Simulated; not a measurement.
# WCl2 (quintet): PBE, r2SCAN, PBE0, B3LYP, wB97M-V, B2PLYP over vertical spin and charge gaps, def2-SVP

How well do these functionals follow the top wave-function level for WCl2 (quintet) over vertical spin and charge gaps?

Method: def2-SVP, all electrons in the functionals, frozen cores in the correlation of double hybrids and RPA; program: unnamed code, Gaussian basis.

Plan: PBE, r2SCAN, PBE0, B3LYP, wB97M-V, B2PLYP, at charge 0, quintet; charge 0, triplet; charge 0, septet; charge 1, quartet; charge 1, sextet.

11 further runs of the same task are left out: 5 for a known fault of the program, 1 that didn't finish, 5 set aside as unsound or not needed.

## (1) The geometry

The geometry is a PBE0/def2-TZVP stationary point (not a proven minimum). No spin-orbit coupling is included. Elements past krypton take def2 core potentials.

3 atoms, charge 0, spin multiplicity 5.

Atoms are counted from 1 here; the program's logs count them from 0.

Bond lengths: W1–Cl2 2.267 Å, W1–Cl3 2.267 Å. Angles: Cl2–W1–Cl3 141.4°.

No dispersion term is added; wB97M-V holds VV10 nonlocal correlation. B3LYP takes the VWN-RPA correlation.

The geometry shown and the zero of energy belong to the point charge 0, quintet. The yardstick, UCCSD(T), and other wave-function levels (R restricted, U unrestricted, valence and pair active spaces) come from earlier runs.

## (2) PBE, charge 0, quintet

in.yaml reads:

```yaml
crystal:
  periodic: [false, false, false]
  atoms:
    - {symbol: W, position_ang: [0.000000, -0.208587, 0.000000]}
    - {symbol: Cl, position_ang: [0.000000, 0.540809, -2.139987]}
    - {symbol: Cl, position_ang: [0.000000, 0.540809, 2.139987]}
basis:
  gaussian: {orbitals: def2-SVP}
magnetization: {spin_polarized: true, initial_magnetization: 4}
hamiltonian: {xc: {name: PBE}}
output: {orbitals: {seedname: orbitals}}
```

On the command line:

```
> dft run in.yaml --threads 1 --pin off --events-out ev --progress --plain --max-ram 4096MiB --backend cpu
```

The program printed, shortened:

```text
Functional definition: PBE
  name "PBE"
  cite "Perdew, Burke & Ernzerhof, Phys. Rev. Lett. 77, 3865 (1996) doi:10.1103/PhysRevLett.77.3865"
  parent pbe
[...]
697 factors; their error is unknown
[...]
mean field -26854.27491799 eV, -986.8764007548 hartree, gradient 1.4e-5 eV, S^2 6.016704; 10 other end points of the search recorded, 0 dependent functions left out
reference -26854.27496177 eV, -986.8764023636 hartree; 26, 22 occupied and 42, 46 virtual orbitals, 697 factors
Total energy: -26854.27496177 eV, -986.8764023636 hartree
```

Wall time 14 s (1 thread of AMD EPYC 7R13, shared host).

From the report: ⟨S²⟩ of the determinant 6.017 (pure quintet: 6.00).

## (3) PBE, charge 0, triplet

Edit in.yaml of step 2 so:

```diff
@@ -8,3 +8,3 @@
   gaussian: {orbitals: def2-SVP}
-magnetization: {spin_polarized: true, initial_magnetization: 4}
+magnetization: {spin_polarized: true, initial_magnetization: 2}
 hamiltonian: {xc: {name: PBE}}
```

Same command.

The program printed, shortened:

```text
Functional definition: PBE
  name "PBE"
  cite "Perdew, Burke & Ernzerhof, Phys. Rev. Lett. 77, 3865 (1996) doi:10.1103/PhysRevLett.77.3865"
  parent pbe
[...]
697 factors; their error is unknown
[...]
mean field -26853.81190816 eV, -986.8593854572 hartree, gradient 3.7e-6 eV, S^2 2.329256; 15 other end points of the search recorded, 0 dependent functions left out
reference -26853.81194977 eV, -986.8593869864 hartree; 25, 23 occupied and 43, 45 virtual orbitals, 697 factors
Total energy: -26853.81194977 eV, -986.8593869864 hartree
```

It took 31 s on 1 thread of AMD EPYC 7R13, shared host.

From the report: ⟨S²⟩ of the determinant 2.329 (pure triplet: 2.00).

From charge 0, quintet: +10.7 kcal/mol.

## (4) PBE, charge 0, septet

Edit in.yaml of step 3 so:

```diff
@@ -8,3 +8,3 @@
   gaussian: {orbitals: def2-SVP}
-magnetization: {spin_polarized: true, initial_magnetization: 2}
+magnetization: {spin_polarized: true, initial_magnetization: 6}
 hamiltonian: {xc: {name: PBE}}
```

The command is unchanged.

The program printed, shortened:

```text
Functional definition: PBE
  name "PBE"
  cite "Perdew, Burke & Ernzerhof, Phys. Rev. Lett. 77, 3865 (1996) doi:10.1103/PhysRevLett.77.3865"
  parent pbe
[...]
697 factors; their error is unknown
[...]
mean field -26849.86394019 eV, -986.7143003106 hartree, gradient 6.2e-7 eV, S^2 12.005154; 14 other end points of the search recorded, 0 dependent functions left out
reference -26849.86399124 eV, -986.7143021866 hartree; 27, 21 occupied and 41, 47 virtual orbitals, 697 factors
Total energy: -26849.86399124 eV, -986.7143021866 hartree
```

It took 18 s on 1 thread of AMD EPYC 7R13, shared host.

From the report: ⟨S²⟩ of the determinant 12.005 (pure septet: 12.00).

From charge 0, quintet: +101.7 kcal/mol.

## (5) PBE, charge 1, quartet

Edit in.yaml of step 4 so:

```diff
@@ -8,3 +8,4 @@
   gaussian: {orbitals: def2-SVP}
-magnetization: {spin_polarized: true, initial_magnetization: 6}
+total_charge: 1
+magnetization: {spin_polarized: true, initial_magnetization: 3}
 hamiltonian: {xc: {name: PBE}}
```

The command is unchanged.

The program printed, shortened:

```text
Functional definition: PBE
  name "PBE"
  cite "Perdew, Burke & Ernzerhof, Phys. Rev. Lett. 77, 3865 (1996) doi:10.1103/PhysRevLett.77.3865"
  parent pbe
[...]
697 factors; their error is unknown
[...]
mean field -26846.30130908 eV, -986.5833760322 hartree, gradient 4.7e-5 eV, S^2 3.789518; 11 other end points of the search recorded, 0 dependent functions left out
reference -26846.30135303 eV, -986.5833776472 hartree; 25, 22 occupied and 43, 46 virtual orbitals, 697 factors
Total energy: -26846.30135303 eV, -986.5833776472 hartree
```

Wall time 16 s (1 thread of AMD EPYC 7R13, shared host).

From the report: ⟨S²⟩ of the determinant 3.790 (pure quartet: 3.75).

From charge 0, quintet: +183.9 kcal/mol.

## (6) PBE, charge 1, sextet

Edit in.yaml of step 5 so:

```diff
@@ -9,3 +9,3 @@
 total_charge: 1
-magnetization: {spin_polarized: true, initial_magnetization: 3}
+magnetization: {spin_polarized: true, initial_magnetization: 5}
 hamiltonian: {xc: {name: PBE}}
```

Launched as before.

The program printed, shortened:

```text
Functional definition: PBE
  name "PBE"
  cite "Perdew, Burke & Ernzerhof, Phys. Rev. Lett. 77, 3865 (1996) doi:10.1103/PhysRevLett.77.3865"
  parent pbe
[...]
697 factors; their error is unknown
[...]
mean field -26843.07176364 eV, -986.4646924262 hartree, gradient 6.7e-6 eV, S^2 8.760577; 14 other end points of the search recorded, 0 dependent functions left out
reference -26843.07180948 eV, -986.4646941108 hartree; 26, 21 occupied and 42, 47 virtual orbitals, 697 factors
Total energy: -26843.07180948 eV, -986.4646941108 hartree
```

Wall time 25 s (1 thread of AMD EPYC 7R13, shared host).

From the report: ⟨S²⟩ of the determinant 8.761 (pure sextet: 8.75).

From charge 0, quintet: +258.4 kcal/mol.

## (7) r2SCAN, charge 0, quintet

Edit in.yaml of step 6 so:

```diff
@@ -8,5 +8,3 @@
   gaussian: {orbitals: def2-SVP}
-total_charge: 1
-magnetization: {spin_polarized: true, initial_magnetization: 5}
-hamiltonian: {xc: {name: PBE}}
-output: {orbitals: {seedname: orbitals}}
+magnetization: {spin_polarized: true, initial_magnetization: 4}
+hamiltonian: {xc: {name: r2SCAN}}
```

The command is unchanged.

The program printed, shortened:

```text
Functional definition: r2SCAN
  name "r2SCAN"
  cite "Furness, Kaplan, Ning, Perdew & Sun, J. Phys. Chem. Lett. 11, 8208 (2020) doi:10.1021/acs.jpclett.0c02405"
  cite "Furness, Kaplan, Ning, Perdew & Sun, J. Phys. Chem. Lett. 11, 9248 (2020) doi:10.1021/acs.jpclett.0c03077"
  parent r2scan
[...]
697 factors; their error is unknown
[...]
mean field -26863.24280165 eV, -987.2059644007 hartree, gradient 5.4e-6 eV, S^2 6.021242; 4 other end points of the search recorded, 0 dependent functions left out
reference -26863.24282594 eV, -987.2059652933 hartree; 26, 22 occupied and 42, 46 virtual orbitals, 697 factors
Total energy: -26863.24282594 eV, -987.2059652933 hartree
```

Run time: 12 s. Hardware: 1 thread of AMD EPYC 7R13, shared host.

From the report: ⟨S²⟩ of the determinant 6.021 (pure quintet: 6.00).

## (8) r2SCAN, charge 0, triplet

Edit in.yaml of step 7 so:

```diff
@@ -8,3 +8,3 @@
   gaussian: {orbitals: def2-SVP}
-magnetization: {spin_polarized: true, initial_magnetization: 4}
+magnetization: {spin_polarized: true, initial_magnetization: 2}
 hamiltonian: {xc: {name: r2SCAN}}
```

Launched as before.

The program printed, shortened:

```text
Functional definition: r2SCAN
  name "r2SCAN"
  cite "Furness, Kaplan, Ning, Perdew & Sun, J. Phys. Chem. Lett. 11, 8208 (2020) doi:10.1021/acs.jpclett.0c02405"
  cite "Furness, Kaplan, Ning, Perdew & Sun, J. Phys. Chem. Lett. 11, 9248 (2020) doi:10.1021/acs.jpclett.0c03077"
  parent r2scan
[...]
697 factors; their error is unknown
[...]
mean field -26862.56593139 eV, -987.1810898775 hartree, gradient 6.1e-6 eV, S^2 2.744133; 19 other end points of the search recorded, 0 dependent functions left out
reference -26862.56595383 eV, -987.1810907020 hartree; 25, 23 occupied and 43, 45 virtual orbitals, 697 factors
Total energy: -26862.56595383 eV, -987.1810907020 hartree
```

It took 99 s on 1 thread of AMD EPYC 7R13, shared host; peak memory 0.25 GiB.

From the report: ⟨S²⟩ of the determinant 2.744 (pure triplet: 2.00). The determinant is far from a pure spin state, so its energy mixes those of several spin states (harmless only where they are near-degenerate, as at dissociation).

From charge 0, quintet: +15.6 kcal/mol.

## (9) r2SCAN, charge 0, septet

Edit in.yaml of step 8 so:

```diff
@@ -8,3 +8,4 @@
   gaussian: {orbitals: def2-SVP}
-magnetization: {spin_polarized: true, initial_magnetization: 2}
+magnetization: {spin_polarized: true, initial_magnetization: 6}
 hamiltonian: {xc: {name: r2SCAN}}
+output: {forces: true}
```

The command is unchanged.

The program printed:

```text
Functional definition: r2SCAN
  name "r2SCAN"
  cite "Furness, Kaplan, Ning, Perdew & Sun, J. Phys. Chem. Lett. 11, 8208 (2020) doi:10.1021/acs.jpclett.0c02405"
  cite "Furness, Kaplan, Ning, Perdew & Sun, J. Phys. Chem. Lett. 11, 9248 (2020) doi:10.1021/acs.jpclett.0c03077"
  parent r2scan
  parameter k0 = 0.174
  parameter k1 = 0.065
  parameter a1 = 4.9479
  exchange = r2scan_x(k0 = k0, k1 = k1, a1 = a1)
  correlation = r2scan_c
697 factors; their error is unknown
mean field evaluation 1: about -26854.9447 eV, gradient 2.4e1 eV
mean field evaluation 2: about -26847.2553 eV, gradient 4.3e1 eV
mean field evaluation 4: about -26858.6062 eV, gradient 4.0e0 eV
mean field evaluation 8: about -26858.7218 eV, gradient 6.9e-1 eV
mean field evaluation 16: about -26858.6842 eV, gradient 1.1e-1 eV
mean field evaluation 32: about -26858.7383 eV, gradient 1.9e-3 eV
mean field evaluation 64: about -26858.6842 eV, gradient 1.0e-3 eV
mean field evaluation 96: about -26858.7214 eV, gradient 1.7e-1 eV
mean field evaluation 128: about -26858.7362 eV, gradient 5.9e-2 eV
mean field -26858.73826938 eV, -987.0404258932 hartree, gradient 1.9e-8 eV, S^2 12.007822; 14 other end points of the search recorded, 0 dependent functions left out
the calculation of the forces begins
reference -26858.73829495 eV, -987.0404268327 hartree; 27, 21 occupied and 41, 47 virtual orbitals, 697 factors
Total energy: -26858.73829495 eV, -987.0404268327 hartree
Atom 0 at     0.000000    -0.208587     0.000000 Å, force     0.000000    -1.441021     0.000000 eV/Å
Atom 1 at     0.000000     0.540809    -2.139987 Å, force     0.000000     0.720511    -3.420114 eV/Å
Atom 2 at     0.000000     0.540809     2.139987 Å, force    -0.000000     0.720511     3.420114 eV/Å
Dipole moment:     0.000000     0.098554    -0.000000 e Å
```

Wall time 67 s (1 thread of AMD EPYC 7R13, shared host); peak memory 0.25 GiB.

From the report: ⟨S²⟩ of the determinant 12.008 (pure septet: 12.00).

From charge 0, quintet: +103.9 kcal/mol.

## (10) r2SCAN, charge 1, quartet

Edit in.yaml of step 9 so:

```diff
@@ -8,4 +8,4 @@
   gaussian: {orbitals: def2-SVP}
-magnetization: {spin_polarized: true, initial_magnetization: 6}
+total_charge: 1
+magnetization: {spin_polarized: true, initial_magnetization: 3}
 hamiltonian: {xc: {name: r2SCAN}}
-output: {forces: true}
```

Launched as before.

The program printed, shortened:

```text
Functional definition: r2SCAN
  name "r2SCAN"
  cite "Furness, Kaplan, Ning, Perdew & Sun, J. Phys. Chem. Lett. 11, 8208 (2020) doi:10.1021/acs.jpclett.0c02405"
  cite "Furness, Kaplan, Ning, Perdew & Sun, J. Phys. Chem. Lett. 11, 9248 (2020) doi:10.1021/acs.jpclett.0c03077"
  parent r2scan
[...]
697 factors; their error is unknown
[...]
mean field -26854.98835898 eV, -986.9026192277 hartree, gradient 4.3e-5 eV, S^2 3.802161; 9 other end points of the search recorded, 0 dependent functions left out
reference -26854.98838351 eV, -986.9026201292 hartree; 25, 22 occupied and 43, 46 virtual orbitals, 697 factors
Total energy: -26854.98838351 eV, -986.9026201292 hartree
```

Run time: 34 s. Hardware: 1 thread of AMD EPYC 7R13, shared host.

From the report: ⟨S²⟩ of the determinant 3.802 (pure quartet: 3.75).

From charge 0, quintet: +190.4 kcal/mol.

## (11) r2SCAN, charge 1, sextet

Edit in.yaml of step 10 so:

```diff
@@ -9,3 +9,3 @@
 total_charge: 1
-magnetization: {spin_polarized: true, initial_magnetization: 3}
+magnetization: {spin_polarized: true, initial_magnetization: 5}
 hamiltonian: {xc: {name: r2SCAN}}
```

The command is unchanged.

The program printed, shortened:

```text
Functional definition: r2SCAN
  name "r2SCAN"
  cite "Furness, Kaplan, Ning, Perdew & Sun, J. Phys. Chem. Lett. 11, 8208 (2020) doi:10.1021/acs.jpclett.0c02405"
  cite "Furness, Kaplan, Ning, Perdew & Sun, J. Phys. Chem. Lett. 11, 9248 (2020) doi:10.1021/acs.jpclett.0c03077"
  parent r2scan
[...]
697 factors; their error is unknown
[...]
mean field -26851.79857720 eV, -986.7853969093 hartree, gradient 1.6e-6 eV, S^2 8.763562; 19 other end points of the search recorded, 0 dependent functions left out
reference -26851.79859895 eV, -986.7853977086 hartree; 26, 21 occupied and 42, 47 virtual orbitals, 697 factors
Total energy: -26851.79859895 eV, -986.7853977086 hartree
```

It took 75 s on 1 thread of AMD EPYC 7R13, shared host.

From the report: ⟨S²⟩ of the determinant 8.764 (pure sextet: 8.75).

From charge 0, quintet: +263.9 kcal/mol.

## (12) PBE0, charge 0, quintet

Edit in.yaml of step 11 so:

```diff
@@ -8,4 +8,4 @@
   gaussian: {orbitals: def2-SVP}
-total_charge: 1
-magnetization: {spin_polarized: true, initial_magnetization: 5}
-hamiltonian: {xc: {name: r2SCAN}}
+magnetization: {spin_polarized: true, initial_magnetization: 4}
+hamiltonian: {xc: {name: PBE0}}
+output: {orbitals: {seedname: orbitals}}
```

The command is unchanged.

The program printed, shortened:

```text
Functional definition: PBE0
  name "PBE0"
  cite "Adamo & Barone, J. Chem. Phys. 110, 6158 (1999) doi:10.1063/1.478522"
  cite "Perdew, Burke & Ernzerhof, Phys. Rev. Lett. 77, 3865 (1996) doi:10.1103/PhysRevLett.77.3865"
  parent pbe
[...]
633 factors; integrals over basis functions are off by at most 7.8e-4 eV
[...]
mean field -26855.17583692 eV, -986.9095089148 hartree, gradient 1.6e-5 eV, S^2 6.016998; 2 other end points of the search recorded, 0 dependent functions left out
reference -26855.17586968 eV, -986.9095101189 hartree; 26, 22 occupied and 42, 46 virtual orbitals, 633 factors
Total energy: -26855.17586968 eV, -986.9095101189 hartree
```

It took 3.5 s on 1 thread of AMD EPYC 7R13, shared host.

From the report: ⟨S²⟩ of the determinant 6.017 (pure quintet: 6.00).

## (13) PBE0, charge 0, triplet

Edit in.yaml of step 12 so:

```diff
@@ -8,3 +8,3 @@
   gaussian: {orbitals: def2-SVP}
-magnetization: {spin_polarized: true, initial_magnetization: 4}
+magnetization: {spin_polarized: true, initial_magnetization: 2}
 hamiltonian: {xc: {name: PBE0}}
```

The command is unchanged.

The program printed, shortened:

```text
Functional definition: PBE0
  name "PBE0"
  cite "Adamo & Barone, J. Chem. Phys. 110, 6158 (1999) doi:10.1063/1.478522"
  cite "Perdew, Burke & Ernzerhof, Phys. Rev. Lett. 77, 3865 (1996) doi:10.1103/PhysRevLett.77.3865"
  parent pbe
[...]
633 factors; integrals over basis functions are off by at most 7.8e-4 eV
[...]
mean field -26854.49658874 eV, -986.8845470045 hartree, gradient 7.3e-6 eV, S^2 2.567581; 10 other end points of the search recorded, 0 dependent functions left out
reference -26854.49662018 eV, -986.8845481600 hartree; 25, 23 occupied and 43, 45 virtual orbitals, 633 factors
Total energy: -26854.49662018 eV, -986.8845481600 hartree
```

Run time: 21 s. Hardware: 1 thread of AMD EPYC 7R13, shared host.

From the report: ⟨S²⟩ of the determinant 2.568 (pure triplet: 2.00). The determinant is far from a pure spin state, so its energy mixes those of several spin states (harmless only where they are near-degenerate, as at dissociation).

From charge 0, quintet: +15.7 kcal/mol.

(Part 1 of 3 ends here.)
